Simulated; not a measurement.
# SiC: a Si vacancy, part 2 of 4

What does a Si vacancy do to the electrons of SiC (F-43m host)? The defect is relaxed in a supercell and its densities are compared with the perfect crystal's.

DFT PBE, scalar-relativistic, plane waves, PAW. Earlier steps stand in the parts before.

**4. The neutral defect**

input.yaml

```yaml
crystal:
  lattice:
    - [0.0, 6.537, 6.537]
    - [6.537, 0.0, 6.537]
    - [6.537, 6.537, 0.0]
  atoms:
    - { symbol: Si, position: [-0.0015468595, -0.0011998703, 0.3338147576] }
    - { symbol: Si, position: [-0.0015441393, -0.0011341723, 0.6697642762] }
    - { symbol: Si, position: [-0.0015394067, 0.3335775243, -0.0010482777] }
    - { symbol: Si, position: [-0.0002303712, 0.3335864754, 0.3337322714] }
    - { symbol: Si, position: [-0.0015391398, 0.3335683163, 0.6697616319] }
    - { symbol: Si, position: [-0.0015485927, 0.6697188127, -0.001099874] }
    - { symbol: Si, position: [-0.0015386809, 0.6696466653, 0.3337395303] }
    - { symbol: Si, position: [-0.0002846834, 0.6669177684, 0.6670816032] }
    - { symbol: Si, position: [0.3333007394, -0.0011855695, -0.0010391948] }
    - { symbol: Si, position: [0.3332266523, 0.0001865091, 0.3337044335] }
    - { symbol: Si, position: [0.3331691414, -0.0010973799, 0.6696899748] }
    - { symbol: Si, position: [0.3332413728, 0.3335949847, 0.0002517611] }
    - { symbol: Si, position: [0.3332320317, 0.3335570402, 0.3337158641] }
    - { symbol: Si, position: [0.3330959264, 0.3334100105, 0.6671388176] }
    - { symbol: Si, position: [0.333317047, 0.6696482637, -0.0011054685] }
    - { symbol: Si, position: [0.3330994822, 0.6670055641, 0.3335564903] }
    - { symbol: Si, position: [0.333096324, 0.6670107633, 0.667134265] }
    - { symbol: Si, position: [0.6692399414, -0.0010823054, -0.0010268424] }
    - { symbol: Si, position: [0.6692005109, -0.0010668589, 0.3336485819] }
    - { symbol: Si, position: [0.666565511, 0.0001007865, 0.6670499006] }
    - { symbol: Si, position: [0.6692644871, 0.3336061701, -0.0010625358] }
    - { symbol: Si, position: [0.6666769367, 0.3334140089, 0.3335485989] }
    - { symbol: Si, position: [0.6666861082, 0.3334049606, 0.6671549505] }
    - { symbol: Si, position: [0.6666221183, 0.6669339423, 0.0001888842] }
    - { symbol: Si, position: [0.6666718961, 0.6670268666, 0.3335488612] }
    - { symbol: Si, position: [0.6665946395, 0.6669557589, 0.6670224117] }
    - { symbol: C, position: [0.0908416815, 0.0911378255, 0.0913929705], spin: 0.2 }
    - { symbol: C, position: [0.08324343, 0.0836161273, 0.4169695989] }
    - { symbol: C, position: [0.0907780475, 0.0911637141, 0.7274860791], spin: 0.2 }
    - { symbol: C, position: [0.0832477215, 0.4168583132, 0.0837394433] }
    - { symbol: C, position: [0.0832447911, 0.4168541076, 0.4169635392] }
    - { symbol: C, position: [0.0831636472, 0.417467286, 0.7500841724] }
    - { symbol: C, position: [0.0909186202, 0.7272893708, 0.0913068311], spin: 0.2 }
    - { symbol: C, position: [0.0831825081, 0.7499132227, 0.4176185443] }
    - { symbol: C, position: [0.0831816494, 0.7499535451, 0.7500426658] }
    - { symbol: C, position: [0.41648489, 0.0836174746, 0.0837116763] }
    - { symbol: C, position: [0.4165079679, 0.0835909246, 0.4169887892] }
    - { symbol: C, position: [0.4170947116, 0.0835041446, 0.7500794041] }
    - { symbol: C, position: [0.4164901453, 0.4168530605, 0.0837202532] }
    - { symbol: C, position: [0.4165561617, 0.4169041581, 0.4170127475] }
    - { symbol: C, position: [0.4165574512, 0.4168995704, 0.7503098501] }
    - { symbol: C, position: [0.4171544926, 0.7499284197, 0.0836458336] }
    - { symbol: C, position: [0.4165439688, 0.7502074368, 0.4170203402] }
    - { symbol: C, position: [0.4171224793, 0.7499822812, 0.7500399592] }
    - { symbol: C, position: [0.7270186344, 0.0912616998, 0.0912311181], spin: 0.2 }
    - { symbol: C, position: [0.7495871807, 0.0835183042, 0.417599316] }
    - { symbol: C, position: [0.749581162, 0.0835055381, 0.7500771774] }
    - { symbol: C, position: [0.7496087887, 0.4174847209, 0.083625009] }
    - { symbol: C, position: [0.7498302211, 0.4169042567, 0.4170209589] }
    - { symbol: C, position: [0.7495766797, 0.4175262901, 0.75004764] }
    - { symbol: C, position: [0.7495897379, 0.749980759, 0.0836331934] }
    - { symbol: C, position: [0.7496081175, 0.7499841673, 0.4175647294] }
    - { symbol: C, position: [0.7498650567, 0.7502348353, 0.7503303327] }
magnetization:
  spin_polarized: true
basis:
  ecutwfc: 420
  fft_grid_basis: typed
kpoints:
  mp_grid: { grid: [2, 2, 2] }
hamiltonian:
  xc: pbe
  pseudopotentials: { kind: paw }
scf:
  occupations: { method: gaussian, width: 0.05 }
output:
  forces: true
  stress: false
  eigenvalues: true
  bader: true
  write_density: true
  volumetric_format: npy
  populations: true
```

Command:

```sh
$ dft run input.yaml --threads 4 --pin off --max-ram 10240MiB --backend cpu --events-out ev --progress --plain --runs-dir out
```

The log of the run:

```text
Warning: RAYON_NUM_THREADS=4 ignored (pool sized by the plan → 4); use --threads N
Engine: dft, aarch64-unknown-linux-gnu
Pseudopotentials: kind: paw
Pseudopotential: Si, paw, valence charge 4, recommended cutoff 420 eV (normal), Si.paw
Pseudopotential: C, paw, valence charge 4, recommended cutoff 420 eV (normal), C.paw
Functional definition: PBE
  parameter kappa = 0.804
  parameter beta = 0.06672455060314922
  exchange = pbe_x(kappa = kappa, mu = beta*pi^2/3)
  correlation = pbe_c(beta = beta)
Crystal: 53 atoms, lattice volume = 558.683 Å³
Basis set: ecut = 420 eV, 10969 PW (Γ), exchange–correlation on 128×128×128 points (8 copies of the dense FFT grid, shifted against one another)
Bands: 160, of which v1, the nominal top of the filled ones, is band 106 counted from 1 (105 counted from 0)
Symmetry: 1 space group operations
Space group: P1 (ITA 1), of the structure as read, at distance tolerance 8.2e-5 Å
Magnetic group: BNS 1.1 (UNI 1), of the structure as read, at distance tolerance 8.2e-5 Å
k-points: 8
Non-local potential: Si, projectors of the file, l = 0: 2, l = 1: 2, l = 2: 2
Non-local potential: C, projectors of the file, l = 0: 2, l = 1: 2, l = 2: 1
PAW form: soft (Blöchl's): semilocal exchange-correlation on the pseudo side does not see the compensation charge
PAW one-centre angular grid: Si, 110 points (default); XC on 64 Gauss nodes
PAW one-centre angular grid: C, 110 points (default); XC on 64 Gauss nodes
Initial density: superposition of atomic densities (chi_scale 0.1, normalization cell)
Starting moments: Σ|m| = 0.8 μB on 4 of 53 sites
Initial wavefunctions: pseudopotential atomic-orbital guess
Functional: x = pbe(κ = 0.804, μ = 0.2195149727645171), c = pbe(β = 0.06672455060314922)
SCF iter   1: F=—  HF=-23354.856569 eV  |F-HF|=—  |Δ(HF+E_count)|=         —  Δρ=7.47e-2 (↑7.37e-2 ↓7.47e-2)  dr2=1.48e2  dr2_m=2.01e-2  M=0.250 μB ∫|m|=0.347 μB  β_m=0.30  ethr=3.10e-3  ⟨swp⟩=6.0  Hψ=11268  notcnv=0  defer=403
preconditioner: auto → Resta (q_TF=auto, 2.321 Å⁻¹)  ε∞=4.2  [insulator: Δε(μ)=0.391 eV  Ē_g=12.692 eV  σ=0.050 eV  W_gap=0.64  n_scr=112 (ndim 8)  ℏωp=22.9 eV  f_vac=0.000  D(μ)=8.27/eV (n_scr^D=50)  ε∞_Penn≈4.2]
spin=Collinear: Resta preconditioning applied to the charge; magnetization (m = ρ↑ − ρ↓) channel mixes plain (no charge-response kernel on spin).
SCF iter   2: F=—  HF=-23323.129059 eV  |F-HF|=—  |Δ(HF+E_count)|=    3.17e1  Δρ=4.18e-2 (↑4.10e-2 ↓4.18e-2)  dr2=4.51e1  dr2_m=1.11e-2  M=0.250 μB ∫|m|=0.325 μB  β_m=0.30  ethr=3.10e-3  ⟨swp⟩=2.9  Hψ=4810  notcnv=0  defer=742
SCF iter   3: F=—  HF=-23310.354377 eV  |F-HF|=—  |Δ(HF+E_count)|=    1.28e1  Δρ=1.43e-2 (↑1.41e-2 ↓1.43e-2)  dr2=2.66e0  dr2_m=6.72e-3  M=0.250 μB ∫|m|=0.310 μB  β_m=0.30  ethr=3.10e-3  ⟨swp⟩=3.0  Hψ=3740  notcnv=0  defer=742
[... 5 lines left out ...]
spin-set hold released at iteration 7 (site moments contracting): the magnetisation degrees of freedom join the quasi-Newton model from the next iteration; the mixer history was flushed
[... 8 lines left out ...]
SCF iter  16: F=—  HF=-23310.009121 eV  |F-HF|=—  |Δ(HF+E_count)|=   1.17e-7  Δρ=1.17e-6 (↑1.17e-6 ↓7.62e-7)  dr2=1.84e-8  dr2_m=2.74e-9  M=0.249 μB ∫|m|=0.267 μB  β_m=0.93  ethr=2.94e-11  ⟨swp⟩=4.6  Hψ=7656  notcnv=0
SCF iter  17: F=—  HF=-23310.009121 eV  |F-HF|=—  |Δ(HF+E_count)|=   1.30e-8  Δρ=1.14e-6 (↑1.14e-6 ↓6.56e-7)  dr2=3.74e-8  dr2_m=6.03e-10  M=0.249 μB ∫|m|=0.267 μB  β_m=0.71  ethr=8.66e-12  ⟨swp⟩=4.4  Hψ=6733  notcnv=0
SCF iter  18: F=-23310.009121 eV  HF=-23310.009121 eV  |F-HF|=3.64e-12  |Δ(HF+E_count)|=   2.94e-9  Δρ=2.13e-7 (↑1.75e-7 ↓2.13e-7)  dr2=5.69e-10  dr2_m=1.02e-10  M=0.249 μB ∫|m|=0.267 μB  ethr=8.66e-12  ⟨swp⟩=3.0  Hψ=4517  notcnv=0
SCF 1 converged in 18 iterations: F = -23310.009121 eV  dr2 = 5.69e-10
SCF converged after 18 iterations
Magnetization: 0.2488 μB (106.1244 up, 105.8756 down)
Absolute magnetization: 0.2676 μB (∫|ρ↑−ρ↓|, with the PAW one-centre terms)
Spin contamination: 0.0009 ħ² per cell (⟨S²⟩ above its minimum at these occupations)
Per-site moments (μB) at R_I (Å): [(0.00011109591735899104, 0.7586693960139764), (9.493715772946175e-5, 0.7584042792099853), (8.00078697875795e-5, 0.7587528972512481), (-6.41305151057251e-5, 0.7782274495096994), (8.65485134088546e-5, 0.7586046615526193), (8.274647214073587e-5, 0.7587838495916698), (0.00010599200951306519, 0.7587220197819032), (-6.30951179954718e-5, 0.7767057197063655), (0.00011046237400875611, 0.7587863654189974), (-6.857120812174132e-5, 0.7783230152593242), (0.00011390165037377441, 0.7585375926303044), (-6.472410889572661e-5, 0.7782352399002475), (-6.799180254031801e-5, 0.77831066776706), (-3.1852381762003703e-6, 0.7781264115096886), (0.00011382428194873622, 0.758612552561319), (-3.2732336945363784e-6, 0.7781418815229184), (-3.1803859614097576e-6, 0.7781189216496592), (9.175307608817495e-5, 0.7585098788071327), (0.00011099618571632038, 0.7586149087581562), (-6.739037167415828e-5, 0.7766968266206629), (9.193565211316974e-5, 0.7584018825365573), (-3.1532356882204035e-6, 0.7780953346995007), (-3.057526119985979e-6, 0.7781072355731228), (-6.36302163763262e-5, 0.7767017486860438), (-3.1837645361614534e-6, 0.7781375418815247), (-6.680256671589339e-5, 0.77664021728692), (0.027639859720452097, 0.7586693960139764), (0.004427659015690975, 0.7783239423152886), (0.030409632901352453, 0.7584042792099853), (0.0040688440291338475, 0.7783939316406303), (0.00439708706033705, 0.7783355093137718), (0.00027704447219716326, 0.774942178308113), (0.027116170077617303, 0.758612552561319), (0.00026949601002576666, 0.7749401314600638), (0.0002813533008201543, 0.7749122512883404), (0.004519536511073133, 0.7783462110074024), (0.0048762058936004035, 0.77831066776706), (0.000274264378152428, 0.7749812663088563), (0.0044261474805492845, 0.7783394713910444), (0.00014940449400998565, 0.7783168863441818), (0.000168585177216699, 0.7782352399002475), (0.00026920570623419424, 0.7749466133439782), (0.0001459295136044048, 0.7783509497054112), (0.0002787224754191006, 0.7748997908302679), (0.030893656843674865, 0.7584018825365573), (0.0002834251238316946, 0.7749344171536642), (0.00030156188859068416, 0.7749627509745375), (0.0002862846385295823, 0.7748929119010785), (0.00017190533483003162, 0.7782274495096994), (0.00030179997539026807, 0.7749932811852142), (0.00027691309178425446, 0.7749244883588587), (0.00027448867799390633, 0.7748951932781355), (0.0002091999033802349, 0.7779498793699372)]
Free energy (F): -23310.009121 eV
Harris-Foulkes:  -23310.009121 eV  (|F-HF|=3.64e-12)
Internal energy: -23309.999348 eV  (E = F + TS)
E sigma→0 (E₀):  -23310.004235 eV
Entropy (-TS):   -0.009773 eV (-0.184 meV/atom)
Fermi energy:    9.889407 eV
--- Per-component energies (eV) ---
  E_band       = 679.367485
  E_kinetic    = 3606.260566
  E_local      = -3022.177282  (includes V_loc(G=0)·N_el)
  E_nonlocal   = 1379.277227
  E_hartree    = 928.503409
  E_xc         = -2786.219974
  E_vxc        = -2896.317632  (∫ρ·V_xc dr)
  E_paw        = -16012.592553  (= ΣΔE_a)
  E_vpaw       = -244.682163  (= ΣTr[D̂ρ^β])
  E_aug_tail   = 0.000296  (compensation charges beyond the density's cutoff)
  E_ewald      = -7403.051038
  E_smearing   = -0.009773  (= −TS)
  E_closure    = -0.000000  (closes the sum)
  Σ components = -23310.009121   (vs F -23310.009121, Δ=0.00e0)
--- Forces (eV/Å), atoms counted from 1 ---
  atom   1  Si    -0.00378255    -0.00123761     0.00193518
  atom   2  Si    -0.00914237    -0.00250085    -0.00628962
  atom   3  Si     0.00364993     0.00627445     0.00482182
  atom   4  Si    -0.00163696    -0.00395782     0.00312793
  atom   5  Si     0.00376577    -0.00065945     0.00629003
  atom   6  Si    -0.00440991     0.00986520    -0.00459717
  atom   7  Si    -0.00407711     0.00326651     0.00076311
  atom   8  Si    -0.00084411    -0.00018823     0.00253759
  atom   9  Si     0.00076803    -0.00363248    -0.00463532
  atom  10  Si    -0.00507551     0.00025121    -0.00529728
  atom  11  Si    -0.00219424     0.01500361     0.00035096
  atom  12  Si     0.00227796    -0.00339573    -0.00161801
  atom  13  Si     0.00433686    -0.00285174     0.00536476
  atom  14  Si     0.00282702    -0.00216227    -0.00152755
  atom  15  Si    -0.00011668     0.00374260    -0.00370389
  atom  16  Si     0.00049703    -0.00316424    -0.00064946
  atom  17  Si     0.00164384    -0.00189530    -0.00055733
  atom  18  Si    -0.01146955    -0.00054993    -0.00536414
  atom  19  Si    -0.00279927     0.01515698    -0.00017840
  atom  20  Si    -0.00150535     0.00020217    -0.00408543
  atom  21  Si     0.00598314    -0.00241957     0.00802277
  atom  22  Si     0.00084178    -0.00166997     0.00234482
  atom  23  Si     0.00091166    -0.00583091     0.00099501
  atom  24  Si     0.00183988    -0.00244223    -0.00073349
  atom  25  Si    -0.00072339    -0.00089307     0.00032623
  atom  26  Si     0.00410374    -0.00232269     0.00141746
  atom  27  C      0.00321243     0.00275266     0.00853367
  atom  28  C      0.00143616     0.00201667     0.00020768
  atom  29  C      0.00233136    -0.00346605     0.00721904
  atom  30  C     -0.00143816    -0.00288236    -0.00017973
  atom  31  C     -0.00021714     0.00152935    -0.00134637
  atom  32  C     -0.00365069    -0.00136857    -0.00334484
  atom  33  C     -0.00315807    -0.00147865    -0.00802600
  atom  34  C      0.00425957    -0.00097063     0.00000684
  atom  35  C      0.00353623    -0.00273658    -0.00062282
  atom  36  C      0.00456407     0.00267341     0.00082835
  atom  37  C      0.00009516    -0.00913597     0.00022669
  atom  38  C     -0.00086436    -0.00004317     0.00090202
  atom  39  C      0.00010843     0.00042039    -0.00073269
  atom  40  C     -0.00139011     0.00194623    -0.00252267
  atom  41  C     -0.00151839     0.00039541     0.00013411
  atom  42  C     -0.00075488    -0.00063426     0.00394143
  atom  43  C     -0.00009644     0.00030990     0.00233788
  atom  44  C     -0.00010044     0.00006711     0.00272247
  atom  45  C      0.00269108     0.00067916    -0.00825164
  atom  46  C     -0.00115792    -0.00116390    -0.00238602
  atom  47  C      0.00194646     0.00096325     0.00091305
  atom  48  C     -0.00077337    -0.00185647    -0.00272127
  atom  49  C      0.00152462     0.00138734    -0.00055618
  atom  50  C     -0.00225597     0.00388798    -0.00189136
  atom  51  C      0.00233380    -0.00230382     0.00376753
  atom  52  C      0.00320429    -0.00412973     0.00144788
  atom  53  C      0.00046715     0.00115557     0.00033087
  max |Σ_I F_I| component: 4.50e-6 eV/Å
--- Band table (eV; the first three rows and the last of 16) ---
[... 4 lines left out ...]
--- Löwdin populations: 53 sites ---
  site symbol       q [e]    m [muB]
     0     Si      2.9370    -0.0012
     1     Si      2.9369    -0.0013
     2     Si      2.9372    -0.0012
     3     Si      2.9434    -0.0004
     4     Si      2.9371    -0.0014
     5     Si      2.9372    -0.0012
     6     Si      2.9369    -0.0012
     7     Si      2.9409    -0.0002
     8     Si      2.9370    -0.0012
     9     Si      2.9433    -0.0004
    10     Si      2.9368    -0.0014
    11     Si      2.9434    -0.0004
    12     Si      2.9434    -0.0004
    13     Si      2.9385    -0.0000
    14     Si      2.9369    -0.0011
    15     Si      2.9383    -0.0000
    16     Si      2.9384    -0.0001
    17     Si      2.9370    -0.0014
    18     Si      2.9369    -0.0014
    19     Si      2.9408    -0.0002
    20     Si      2.9369    -0.0014
    21     Si      2.9384    -0.0001
    22     Si      2.9385    -0.0001
    23     Si      2.9408    -0.0002
    24     Si      2.9385    -0.0000
    25     Si      2.9408    -0.0002
    26      C      4.7867     0.0512
    27      C      4.9424     0.0065
    28      C      4.7880     0.0566
    29      C      4.9419     0.0060
    30      C      4.9423     0.0065
    31      C      4.9820     0.0005
    32      C      4.7867     0.0502
    33      C      4.9820     0.0005
    34      C      4.9820     0.0005
    35      C      4.9425     0.0067
    36      C      4.9429     0.0072
    37      C      4.9820     0.0005
    38      C      4.9423     0.0065
    39      C      4.9760     0.0002
    40      C      4.9760     0.0002
    41      C      4.9820     0.0005
    42      C      4.9759     0.0002
    43      C      4.9820     0.0005
    44      C      4.7881     0.0575
    45      C      4.9821     0.0005
    46      C      4.9821     0.0005
    47      C      4.9821     0.0005
    48      C      4.9760     0.0002
    49      C      4.9821     0.0005
    50      C      4.9820     0.0005
    51      C      4.9820     0.0005
    52      C      4.9815     0.0002
  spilling = 0.009976 (of n_electrons = 212.000000)
--- Bader charges: 53 sites ---
  site symbol  charge [e]  shift [e]    m [muB]
     0     Si      2.7831     0.0162     0.0001
     1     Si      2.7831     0.0162     0.0001
     2     Si      2.7827     0.0162     0.0001
     3     Si      2.7764     0.0151    -0.0001
     4     Si      2.7828     0.0162     0.0001
     5     Si      2.7826     0.0162     0.0001
     6     Si      2.7831     0.0162     0.0001
     7     Si      2.7816     0.0149    -0.0001
     8     Si      2.7830     0.0163     0.0001
     9     Si      2.7763     0.0151    -0.0001
    10     Si      2.7833     0.0163     0.0001
    11     Si      2.7764     0.0151    -0.0001
    12     Si      2.7763     0.0151    -0.0001
    13     Si      2.7757     0.0150     0.0000
    14     Si      2.7832     0.0162     0.0001
    15     Si      2.7759     0.0150     0.0000
    16     Si      2.7758     0.0150     0.0000
    17     Si      2.7830     0.0162     0.0001
    18     Si      2.7831     0.0163     0.0001
    19     Si      2.7816     0.0149    -0.0001
    20     Si      2.7831     0.0162     0.0001
    21     Si      2.7758     0.0150     0.0000
    22     Si      2.7757     0.0150     0.0000
    23     Si      2.7815     0.0149    -0.0001
    24     Si      2.7757     0.0150     0.0000
    25     Si      2.7816     0.0149    -0.0001
    26      C     -2.2380     0.0115     0.0486
    27      C     -2.6816     0.0158     0.0066
    28      C     -2.2402     0.0115     0.0535
    29      C     -2.6806     0.0158     0.0060
    30      C     -2.6815     0.0158     0.0065
    31      C     -2.7816     0.0158     0.0003
    32      C     -2.2380     0.0115     0.0477
    33      C     -2.7817     0.0158     0.0003
    34      C     -2.7816     0.0158     0.0003
    35      C     -2.6820     0.0158     0.0067
    36      C     -2.6829     0.0158     0.0072
    37      C     -2.7816     0.0158     0.0003
    38      C     -2.6814     0.0158     0.0066
    39      C     -2.7695     0.0150     0.0002
    40      C     -2.7695     0.0150     0.0002
    41      C     -2.7817     0.0158     0.0003
    42      C     -2.7694     0.0150     0.0002
    43      C     -2.7816     0.0158     0.0003
    44      C     -2.2404     0.0115     0.0544
    45      C     -2.7817     0.0158     0.0003
    46      C     -2.7818     0.0157     0.0003
    47      C     -2.7817     0.0158     0.0003
    48      C     -2.7695     0.0150     0.0002
    49      C     -2.7818     0.0158     0.0003
    50      C     -2.7816     0.0158     0.0003
    51      C     -2.7816     0.0158     0.0003
    52      C     -2.7778     0.0149     0.0003
  estimated error of the sums over rays = 5.1e-4 e
```

Wall time 4.2 min (4 threads of Arm Neoverse V1, shared host); peak memory 2.8 GiB.

Density of the defect cell less that of the perfect one in a lattice plane of the grid's cell (edges 9.24 and 9.24 Å, at 0.000 of the third edge), which holds Si.

Values in 10⁻³ e/Å³, 12 rows by 12 columns:
```
-366.94 -378.55  -92.35  -11.86   -1.89    0.86   -0.09   -0.77   -0.69   -0.65  -12.10  -93.19
-153.38 -487.55 -154.07  -10.45    3.59    6.13    4.32    1.09    2.63    6.05    5.11  -11.19
 -16.13  -34.73  -34.38  -15.05   -3.31    2.92    3.68    2.28    0.80    2.64    4.26   -1.75
   0.92   42.86   67.70   42.36    0.91   -3.52   -0.27   -0.47    0.05   -0.95   -0.15   -3.42
  -0.83   -4.23   12.26   12.18   -4.39   -1.12   -0.27   -0.43    2.34    3.29    0.19   -0.73
  -3.56  -15.56   -8.65   -0.36  -10.17  -14.85   -1.79    0.66    2.53    5.78    4.46    0.89
  -2.22  -18.47    1.22   -0.05   -2.06    0.73  -17.15   -1.90   -2.07    2.58    4.11   -0.12
   0.79   -8.10  -12.69   -3.06   -0.11   -3.67  -12.93   -6.83    0.83   -5.14    0.65   -4.88
 -14.97   47   12.96   -1.85   -0.35    0.87   -1.20   12.32   44.90  -14.39  -11.53  -12.05
-155.99  -41.14   73.85   13.82   -9.96    3.09   -8.72   13.31   70.15  -35.81 -155.47  -92.39
-367.76 -497.50  -43.31   45.54   -6.46  -18.23  -17.67   -4.87   43.89  -38.28 -491.10 -378.91
 -27.07 -367.76 -157.21  -18.04    0.69   -3.89   -6.33   -3.50    0.73  -18.54 -155.92 -367.51
```
Columns run along the first of these edges and rows up along the second, over one cell in 12 and 12 even steps from the bottom left corner. Atoms in the plane (fractional): Si at (1.00, 0.33), Si at (1.00, 0.67), Si at (0.33, 1.00), Si at (0.33, 0.33), Si at (0.33, 0.67), Si at (0.67, 1.00), Si at (0.67, 0.33), Si at (0.67, 0.67).

[end of part 2 of 4]
